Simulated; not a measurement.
**Rn⁺ in [Hg] 6p5: an all-electron calculation**

Aim: the levels, the sizes of the orbitals and the parts of the energy of the radon ion Rn+.

Method: scalar-relativistic Kohn-Sham, PBE, spin-polarised, spherical densities, finite nucleus; open shells are filled with parallel spins first. Code: a radial shooting solver on a logarithmic mesh, Libxc functionals.

## (1) What is computed

* element: radon (Z = 86)
* charge: +1
* electrons: 85
* configuration: [Hg] 6p5
* nuclear rms radius: 5.6915 fm

Outer shells as boxes (Hund's rule):

Rn⁺
```
[Hg] core
6p [↑↓][↑↓][↑ ]
```

In the logs a row gives level, spin channel, occupation and eigenvalue; Etot, Ekin, Encl (electron-nucleus), Eh (Hartree) and Exc are energies, all in hartree; err is the last residual, it the number of iterations.

## (2) Self-consistent calculation

Settings of this run:

```text
Z 86
configuration [Hg] 6p5
relativity scalar-relativistic
functional pbe,pbe
spin polarised
nucleus finite rms 5.6915 fm
c 137.035999084
```

Command:

```sh
$ python run_ks.py task.json out
```

The same process makes all the runs of this session.

What it wrote:

```text
1s      1   1.0000       -3622.06334568
2s      1   1.0000        -659.92239589
2p      1   3.0000        -559.88941018
3s      1   1.0000        -162.11571310
3p      1   3.0000        -133.81376112
3d      1   5.0000        -106.63137439
4s      1   1.0000         -38.91045908
4p      1   3.0000         -29.63936050
4d      1   5.0000         -19.43358931
4f      1   7.0000          -8.31059033
5s      1   1.0000          -7.74897458
5p      1   3.0000          -5.04275654
5d      1   5.0000          -2.04666258
6s      1   1.0000          -1.14000260
6p      1   3.0000          -0.59743175
1s      2   1.0000       -3622.06252171
2s      2   1.0000        -659.92204856
2p      2   3.0000        -559.88880361
3s      2   1.0000        -162.11521823
3p      2   3.0000        -133.81320067
3d      2   5.0000        -106.63085174
4s      2   1.0000         -38.90962498
4p      2   3.0000         -29.63847721
4d      2   5.0000         -19.43259817
4f      2   7.0000          -8.30949255
5s      2   1.0000          -7.74661825
5p      2   3.0000          -5.04051030
5d      2   5.0000          -2.04215038
6s      2   1.0000          -1.11843300
6p      2   2.0000          -0.57313679
Etot -23546.9582336606
Ekin 26981.32445575678
Encl -59031.239334807324
Eh 8922.103567042877
Exc -419.1469216529331
err 1.5739667249556533e-08
it 14
```

Residual by iteration: 1.3e+01, 6.4e+00, 9.7e-01, 2.3e-01, 3.5e-02, 5.6e-03, 2.7e-03, 6.9e-04, 4.2e-05, 2.1e-05, 2.5e-06, 6.7e-08, 1.6e-08, 1.6e-08.

## (3) Radial structure

From the orbitals of this run (lengths in bohr):

| level | occupation | energy (eV) | <r> | outermost maximum (interpolated) | 90 % within | nodes |
| --- | --- | --- | --- | --- | --- | --- |
| 1s up | 1 | -98561 | 0.01504 | 0.00913 | 0.0277 | 0 |
| 1s down | 1 | -98561 | 0.01504 | 0.00913 | 0.0277 | 0 |
| 2s up | 1 | -17957.4 | 0.06326 | 0.0534 | 0.0985 | 1 |
| 2s down | 1 | -17957.4 | 0.06326 | 0.0534 | 0.0985 | 1 |
| 2p up | 3 | -15235.4 | 0.05800 | 0.0449 | 0.0947 | 0 |
| 2p down | 3 | -15235.4 | 0.05800 | 0.0449 | 0.0947 | 0 |
| 3s up | 1 | -4411.4 | 0.1632 | 0.151 | 0.239 | 2 |
| 3s down | 1 | -4411.4 | 0.1632 | 0.151 | 0.239 | 2 |
| 3p up | 3 | -3641.3 | 0.1660 | 0.152 | 0.248 | 1 |
| 3p down | 3 | -3641.2 | 0.1660 | 0.152 | 0.248 | 1 |
| 3d up | 5 | -2901.6 | 0.1506 | 0.124 | 0.233 | 0 |
| 3d down | 5 | -2901.6 | 0.1506 | 0.124 | 0.233 | 0 |
| 4s up | 1 | -1058.8 | 0.3567 | 0.337 | 0.510 | 3 |
| 4s down | 1 | -1058.8 | 0.3567 | 0.337 | 0.510 | 3 |
| 4p up | 3 | -806.53 | 0.3816 | 0.358 | 0.552 | 2 |
| 4p down | 3 | -806.50 | 0.3816 | 0.358 | 0.552 | 2 |
| 4d up | 5 | -528.81 | 0.3987 | 0.362 | 0.592 | 1 |
| 4d down | 5 | -528.79 | 0.3987 | 0.362 | 0.592 | 1 |
| 4f up | 7 | -226.14 | 0.4071 | 0.321 | 0.639 | 0 |
| 4f down | 7 | -226.11 | 0.4071 | 0.321 | 0.639 | 0 |
| 5s up | 1 | -210.86 | 0.7690 | 0.720 | 1.09 | 4 |
| 5s down | 1 | -210.80 | 0.7690 | 0.720 | 1.09 | 4 |
| 5p up | 3 | -137.22 | 0.8706 | 0.801 | 1.25 | 3 |
| 5p down | 3 | -137.16 | 0.8704 | 0.801 | 1.25 | 3 |
| 5d up | 5 | -55.693 | 1.076 | 0.935 | 1.59 | 2 |
| 5d down | 5 | -55.570 | 1.074 | 0.935 | 1.59 | 2 |
| 6s up | 1 | -31.021 | 1.839 | 1.64 | 2.64 | 5 |
| 6s down | 1 | -30.434 | 1.835 | 1.64 | 2.64 | 5 |
| 6p up | 3 | -16.257 | 2.343 | 2.02 | 3.43 | 4 |
| 6p down | 2 | -15.596 | 2.353 | 2.02 | 3.45 | 4 |

The radial density on a logarithmic grid:

| r (bohr) | 4πr²ρ (e/bohr) |
| --- | --- |
| 0.000792 | 11.25 |
| 0.00124 | 20.96 |
| 0.00194 | 37.30 |
| 0.00306 | 62.39 |
| 0.00479 | 92.72 |
| 0.00756 | 117.4 |
| 0.0118 | 119.4 |
| 0.0187 | 107.6 |
| 0.0292 | 129.8 |
| 0.0457 | 165.5 |
| 0.0722 | 135.0 |
| 0.113 | 150.7 |
| 0.178 | 119.4 |
| 0.279 | 101.2 |
| 0.440 | 76.62 |
| 0.689 | 32.69 |
| 1.08 | 18.69 |
| 1.70 | 6.610 |
| 2.66 | 2.495 |
| 4.20 | 0.2554 |

Electron localisation function: r (bohr), ELF and a bar.

```
 0.000585  1.00 ##############################
 0.000915  1.00 ##############################
  0.00144  1.00 ##############################
  0.00226  1.00 ##############################
  0.00357  1.00 ##############################
  0.00558  0.99 ##############################
  0.00880  0.95 ############################
   0.0138  0.66 ####################
   0.0216  0.33 ##########
   0.0340  0.62 ###################
   0.0533  0.70 #####################
   0.0840  0.35 ###########
    0.132  0.70 #####################
    0.208  0.32 ##########
    0.325  0.69 #####################
    0.508  0.42 #############
    0.802  0.61 ##################
     1.26  0.43 #############
     1.98  0.58 ##################
     3.10  0.63 ###################
     4.89  0.07 ##
```

Radial Coulomb (F) and exchange (G) integrals, eV:

| integral | shells | value |
| --- | --- | --- |
| F0 | 6p, 6p | 10.473 |
| F2 | 6p, 6p | 5.693 |
| F0 | 6p, 6s | 11.583 |
| G1 | 6p, 6s | 7.136 |
| F0 | 6p, 5d | 12.912 |
| F2 | 6p, 5d | 4.071 |
| G1 | 6p, 5d | 1.362 |
| G3 | 6p, 5d | 1.220 |
| F0 | 6s, 6s | 13.314 |
| F0 | 6s, 5d | 15.769 |

X-ray form factor f at sin θ/λ (1/Å): 0.05: 83.84, 0.15: 76.66, 0.25: 68.19, 0.4: 57.61, 0.6: 46.61, 1: 32.33, 1.5: 21.63.

## (4) Results

```
                        quantity                     value
                    total energy       -23546.9582 hartree
exchange-correlation share of it                    1.78 %
                            −T/E                    1.1459
          highest occupied level       6p down, -15.596 eV
    most extended occupied level  6p down, <r> = 2.35 bohr
 radius at density 0.001 e/bohr³                 4.27 bohr
    maxima of the radial density                         4
         ionisation energy, NIST          19.0 (theory) eV
```

The radial density shows 4 maxima for 6 occupied principal shells; where shells overlap, one shows as a shoulder or not at all. Relativity lifts −T/E to 1.146. The top level binds by 15.596 eV, 82 % of the NIST ionisation energy of 19.0 eV; the potential of a semilocal functional falls off too fast, so its top eigenvalue is too shallow. Open shells are spherical and high-spin; term and fine-structure splittings are not resolved. Spin-orbit splitting is averaged out at the scalar-relativistic level.

Run time: the run behind this took 0.31 s (wall time) on one thread (processor not recorded).
